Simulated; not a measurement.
# Hg: how the settings move a single-point run

How sensitive is a single-point run of Hg to its settings? A reference run comes first, then three runs with altered input.

Method: reference: DFT, PBE, plane waves, PAW.

1 further run of the same task is left out (it didn't finish). Runs told in other sessions of the task aren't counted.

### 1 The structure to begin with

Symmetry: P6_3/mmc, No. 194, hexagonal system. Conventional cell: a = 3.221 Å, b = 3.221 Å, c = 11.060 Å, α = 90.00°, β = 90.00°, γ = 120.00°. Hg (site symmetry -3m) has 12 Hg at 3.22 to 3.33 Å in its first shell of neighbours. Around Hg (site symmetry -6m2) lie 12 Hg at 3.22 to 3.33 Å.

As a file:

```
CELL_PARAMETERS angstrom
3.22084 0.00000 0.00000
-1.61042 2.78933 0.00000
0.00000 0.00000 11.06011
ATOMIC_POSITIONS crystal
Hg 0.00000 0.00000 0.00000
Hg 0.33333 0.66667 0.25000
Hg 0.00000 0.00000 0.50000
Hg 0.66667 0.33333 0.75000
```

### 2 The reference run

input.yaml reads:

```yaml
crystal:
  lattice:
    - [3.2208396983, 0.0, 0.0]
    - [-1.6104198491, 2.7893290002, 0.0]
    - [0.0, 0.0, 11.0601146744]
  atoms:
    - { symbol: Hg, position: [0.0, 0.0, 0.0] }
    - { symbol: Hg, position: [0.3333333333, 0.6666666667, 0.25] }
    - { symbol: Hg, position: [0.0, 0.0, 0.5] }
    - { symbol: Hg, position: [0.6666666667, 0.3333333333, 0.75] }
kpoints:
  mp_grid: { grid: [6, 6, 2] }
hamiltonian:
  xc: pbe
scf:
  occupations: { method: fermi_dirac, width: 0.02 }
  n_extra_bands: 5
output:
  forces: true
  stress: true
  eigenvalues: true
  write_density: true
  write_potential: true
  elf: true
  volumetric_format: npy
```

Run with:

```
dft run input.yaml --threads 4 --pin off --max-ram 4608MiB --backend cpu --events-out ev --progress --plain --runs-dir out
```

The main lines of its log:

```text
[...]
Basis set: ecut = 420 eV, 1993 PW (Γ), exchange–correlation on 48×48×150 points (8 copies of the dense FFT grid, shifted against one another)
[...]
k-points: 14 of 72
[...]
SCF iter   1: F=—  HF=-55253.665858 eV  |F-HF|=—  |Δ(HF+E_count)|=         —  Δρ=1.05e-3  dr2=1.31e-3  ethr=1.77e-3  ⟨swp⟩=6.7  Hψ=2133  notcnv=0
preconditioner: auto → Resta (q_TF=auto, 2.631 Å⁻¹)  ε∞=7.8  [insulator: Δε(μ)=0.267 eV  Ē_g=9.863 eV  σ=0.020 eV  W_gap=0.51  n_scr=38 (ndim 8)  ℏωp=25.8 eV  f_vac=0.000  D(μ)=0.71/eV (n_scr^D=4)  ε∞_Penn≈7.8]
SCF iter   2: F=—  HF=-55253.668139 eV  |F-HF|=—  |Δ(HF+E_count)|=   2.28e-3  Δρ=6.36e-4  dr2=5.26e-4  ethr=1.63e-6  ⟨swp⟩=3.4  Hψ=1418  notcnv=0  defer=3
[...]
SCF iter   5: F=—  HF=-55253.668084 eV  |F-HF|=—  |Δ(HF+E_count)|=   9.36e-7  Δρ=1.25e-5  dr2=1.68e-7  ethr=3.52e-9  ⟨swp⟩=2.5  Hψ=942  notcnv=0  defer=3
SCF iter   6: F=-55253.668084 eV  HF=-55253.668084 eV  |F-HF|=2.90e-9  |Δ(HF+E_count)|=   1.30e-7  Δρ=2.70e-6  dr2=7.18e-9  ethr=1.25e-10  ⟨swp⟩=10.9  Hψ=3888  notcnv=0
[...]
SCF converged after 6 iterations
Free energy (F): -55253.668084 eV
[...]
E sigma→0 (E₀):  -55253.667681 eV
[...]
Fermi energy:    13.577006 eV
[...]
  P = ⅓ Tr σ = 2.0687 GPa (20.687 kbar)
[...]
```

It took 1.9 s on 4 threads of Arm Neoverse N1, shared host; peak memory 0.4 GiB.

### 3 Changed: accuracy high

Edit input.yaml of step 2 so:

```diff
@@ -21,5 +21,2 @@
   eigenvalues: true
-  write_density: true
-  write_potential: true
-  elf: true
-  volumetric_format: npy
+accuracy: high
```

Run with:

```
dft run input.yaml --threads 4 --pin off --max-ram 4608MiB --backend cpu --events-out ev --progress --plain --runs-dir out
```

Standard output, shortened:

```text
Warning: RAYON_NUM_THREADS=4 ignored (pool sized by the plan → 4); use --threads N
scf.n_extra_bands = 5 over 40 filled bands (N_el = 80.0): the run solves 45 bands
[...]
Pseudopotentials: kind: paw
Pseudopotential: Hg, paw, valence charge 20, recommended cutoff 420 eV (normal), Hg.paw
Functional definition: PBE
[...]
Crystal: 4 atoms, lattice volume = 99.364 Å³
Basis set: ecut = 420 eV, 1993 PW (Γ), exchange–correlation on 50×50×180 points (8 copies of the dense FFT grid, shifted against one another)
Bands: 45, of which v1, the nominal top of the filled ones, is band 40 counted from 1 (39 counted from 0)
Symmetry: 24 space group operations
Space group: P63/mmc (ITA 194), of the structure as read, at distance tolerance 4.6e-5 Å
k-points: 14 of 72
[...]
SCF iter   1: F=—  HF=-55253.665857 eV  |F-HF|=—  |Δ(HF+E_count)|=         —  Δρ=1.05e-3  dr2=1.31e-3  ethr=1.77e-3  ⟨swp⟩=6.7  Hψ=2133  notcnv=0
[...]
SCF iter   9: F=-55253.668084 eV  HF=-55253.668084 eV  |F-HF|=1.46e-11  |Δ(HF+E_count)|=  3.64e-11  Δρ=5.71e-8  dr2=3.36e-12  ethr=1.00e-12  ⟨swp⟩=4.0  Hψ=2028  notcnv=0
[...]
SCF converged after 9 iterations
Free energy (F): -55253.668084 eV
[...]
E sigma→0 (E₀):  -55253.667681 eV
Entropy (-TS):   -0.000806 eV (-0.202 meV/atom)
Fermi energy:    13.577017 eV
[...]
--- Forces (eV/Å), atoms counted from 1 ---
  atom   1  Hg    -0.00000000     0.00000000     0.00000000
  atom   2  Hg     0.00000000    -0.00000000     0.00000000
  atom   3  Hg    -0.00000000     0.00000000     0.00000000
  atom   4  Hg     0.00000000     0.00000000     0.00000000
[...]
--- Stress (GPa, compression-positive) ---
        1.353908      -0.000000       0.000000
       -0.000000       1.353908       0.000000
        0.000000       0.000000       3.498356
  P = ⅓ Tr σ = 2.0687 GPa (20.687 kbar)
--- Band table (eV; the first three rows and the last of 14) ---
[...]
```

It took 2 s on 4 threads of Arm Neoverse N1, shared host; peak memory 0.41 GiB.

The changed input (accuracy level) leaves the energy the same to the digits printed.

### 4 Variant: ecutwfc 500

Edit input.yaml of step 2 so:

```diff
@@ -21,5 +21,3 @@
   eigenvalues: true
-  write_density: true
-  write_potential: true
-  elf: true
-  volumetric_format: npy
+basis:
+  ecutwfc: 500
```

Run with:

```
dft run input.yaml --threads 4 --pin off --max-ram 4608MiB --backend cpu --events-out ev --progress --plain --runs-dir out
```

Standard output, shortened:

```text
Warning: RAYON_NUM_THREADS=4 ignored (pool sized by the plan → 4); use --threads N
scf.n_extra_bands = 5 over 40 filled bands (N_el = 80.0): the run solves 45 bands
[...]
Pseudopotentials: kind: paw
Pseudopotential: Hg, paw, valence charge 20, recommended cutoff 420 eV (normal), Hg.paw
Functional definition: PBE
[...]
Crystal: 4 atoms, lattice volume = 99.364 Å³
Basis set: ecut = 500 eV, 2507 PW (Γ), exchange–correlation on 48×48×162 points (8 copies of the dense FFT grid, shifted against one another)
Bands: 45, of which v1, the nominal top of the filled ones, is band 40 counted from 1 (39 counted from 0)
Symmetry: 24 space group operations
Space group: P63/mmc (ITA 194), of the structure as read, at distance tolerance 4.6e-5 Å
k-points: 14 of 72
[...]
SCF iter   1: F=—  HF=-55253.672982 eV  |F-HF|=—  |Δ(HF+E_count)|=         —  Δρ=1.10e-3  dr2=1.34e-3  ethr=1.77e-3  ⟨swp⟩=6.8  Hψ=2161  notcnv=0
[...]
SCF iter   6: F=-55253.675311 eV  HF=-55253.675311 eV  |F-HF|=3.36e-9  |Δ(HF+E_count)|=   1.21e-7  Δρ=2.65e-6  dr2=6.73e-9  ethr=1.25e-10  ⟨swp⟩=7.6  Hψ=2455  notcnv=0
[...]
SCF converged after 6 iterations
Free energy (F): -55253.675311 eV
[...]
E sigma→0 (E₀):  -55253.674908 eV
Entropy (-TS):   -0.000806 eV (-0.202 meV/atom)
Fermi energy:    13.576871 eV
[...]
--- Forces (eV/Å), atoms counted from 1 ---
  atom   1  Hg     0.00000000     0.00000000     0.00000000
  atom   2  Hg     0.00000000    -0.00000000     0.00000000
  atom   3  Hg    -0.00000000     0.00000000     0.00000000
  atom   4  Hg    -0.00000000     0.00000000     0.00000000
[...]
--- Stress (GPa, compression-positive) ---
        1.358387      -0.000000       0.000000
       -0.000000       1.358387       0.000000
        0.000000       0.000000       3.500236
  P = ⅓ Tr σ = 2.0723 GPa (20.723 kbar)
--- Band table (eV; the first three rows and the last of 14) ---
[...]
```

It took 1.8 s on 4 threads of Arm Neoverse N1, shared host; peak memory 0.44 GiB.

Changing the cutoff moves the energy by -1.8 meV/atom. More plane waves (500 against 420 eV) lower the energy, so the reference carries at least that much basis error.

### 5 Variant: occupations.width 0.05

Edit input.yaml of step 2 so:

```diff
@@ -15,3 +15,3 @@
 scf:
-  occupations: { method: fermi_dirac, width: 0.02 }
+  occupations: { method: fermi_dirac, width: 0.05 }
   n_extra_bands: 5
@@ -21,5 +21 @@
   eigenvalues: true
-  write_density: true
-  write_potential: true
-  elf: true
-  volumetric_format: npy
```

Run with:

```
dft run input.yaml --threads 4 --pin off --max-ram 4608MiB --backend cpu --events-out ev --progress --plain --runs-dir out
```

Standard output, shortened:

```text
Warning: RAYON_NUM_THREADS=4 ignored (pool sized by the plan → 4); use --threads N
scf.n_extra_bands = 5 over 40 filled bands (N_el = 80.0): the run solves 45 bands
[...]
Pseudopotentials: kind: paw
Pseudopotential: Hg, paw, valence charge 20, recommended cutoff 420 eV (normal), Hg.paw
Functional definition: PBE
[...]
Crystal: 4 atoms, lattice volume = 99.364 Å³
Basis set: ecut = 420 eV, 1993 PW (Γ), exchange–correlation on 48×48×150 points (8 copies of the dense FFT grid, shifted against one another)
Bands: 45, of which v1, the nominal top of the filled ones, is band 40 counted from 1 (39 counted from 0)
Symmetry: 24 space group operations
Space group: P63/mmc (ITA 194), of the structure as read, at distance tolerance 4.6e-5 Å
k-points: 14 of 72
[...]
SCF iter   1: F=—  HF=-55253.667834 eV  |F-HF|=—  |Δ(HF+E_count)|=         —  Δρ=1.10e-3  dr2=1.59e-3  ethr=1.77e-3  ⟨swp⟩=6.9  Hψ=2114  notcnv=0
[...]
SCF iter   6: F=-55253.669986 eV  HF=-55253.669986 eV  |F-HF|=1.61e-9  |Δ(HF+E_count)|=   1.45e-7  Δρ=3.11e-6  dr2=1.02e-8  ethr=1.25e-10  ⟨swp⟩=7.3  Hψ=2408  notcnv=0
[...]
SCF converged after 6 iterations
Free energy (F): -55253.669986 eV
[...]
E sigma→0 (E₀):  -55253.667485 eV
Entropy (-TS):   -0.005003 eV (-1.251 meV/atom)
Fermi energy:    13.549860 eV
[...]
--- Forces (eV/Å), atoms counted from 1 ---
  atom   1  Hg    -0.00000000    -0.00000000     0.00000000
  atom   2  Hg     0.00000000    -0.00000000     0.00000000
  atom   3  Hg     0.00000000     0.00000000     0.00000000
  atom   4  Hg    -0.00000000     0.00000000     0.00000000
[...]
--- Stress (GPa, compression-positive) ---
        1.369632      -0.000000       0.000000
       -0.000000       1.369632       0.000000
        0.000000       0.000000       3.491563
  P = ⅓ Tr σ = 2.0769 GPa (20.769 kbar)
--- Band table (eV; the first three rows and the last of 14) ---
[...]
```

Run time: 1.6 s. Hardware: 4 threads of Arm Neoverse N1, shared host; peak memory 0.4 GiB.

Changing the smearing leaves the energy as it was (0.0 meV/atom).

### 6 All runs together

| run | ending | energy change | pressure (GPa) | gap (eV) | force (eV/Å) | cycles | time |
| --- | --- | --- | --- | --- | --- | --- | --- |
| reference | converged | 0 | 2.1 | 0.00 | 0.00 | 6 | 1.9 s |
| 1: accuracy high | converged | 0.0 meV/atom | 2.1 | 0.00 | 0.00 | 9 | 2 s |
| 2: ecutwfc 500 | converged | -1.8 meV/atom | 2.1 | 0.00 | 0.00 | 6 | 1.8 s |
| 3: occupations.width 0.05 | converged | 0.0 meV/atom (σ→0) | 2.1 | 0.00 | 0.00 | 6 | 1.6 s |

Times don't compare one to one where runs were asked for different outputs or read a saved state (see the inputs); cycles may leave out searches for a lower state.

Residual by cycle in the longest SCF loop of each run; runs are numbered as in the table. The quantity is the density residual dr2, in eV.

| cycle | reference | run 1 | run 2 | run 3 |
| --- | --- | --- | --- | --- |
| 1 | 0.00131 | 0.00131 | 0.00134 | 0.00159 |
| 2 | 5.3e-4 | 5.3e-4 | 5.3e-4 | 6.1e-4 |
| 3 | 2.6e-5 | 2.6e-5 | 3.5e-5 | 2.7e-5 |
| 4 | 2.8e-6 | 2.8e-6 | 3.5e-6 | 3.2e-6 |
| 5 | 1.7e-7 | 1.7e-7 | 1.6e-7 | 2.1e-7 |
| 6 | 7.2e-9 | 7.1e-9 | 6.7e-9 | 1.0e-8 |
| 7 | - | 4.3e-10 | - | - |
| 8 | - | 1.0e-10 | - | - |
| 9 | - | 3.4e-12 | - | - |

The table holds what each change does; none stands out.
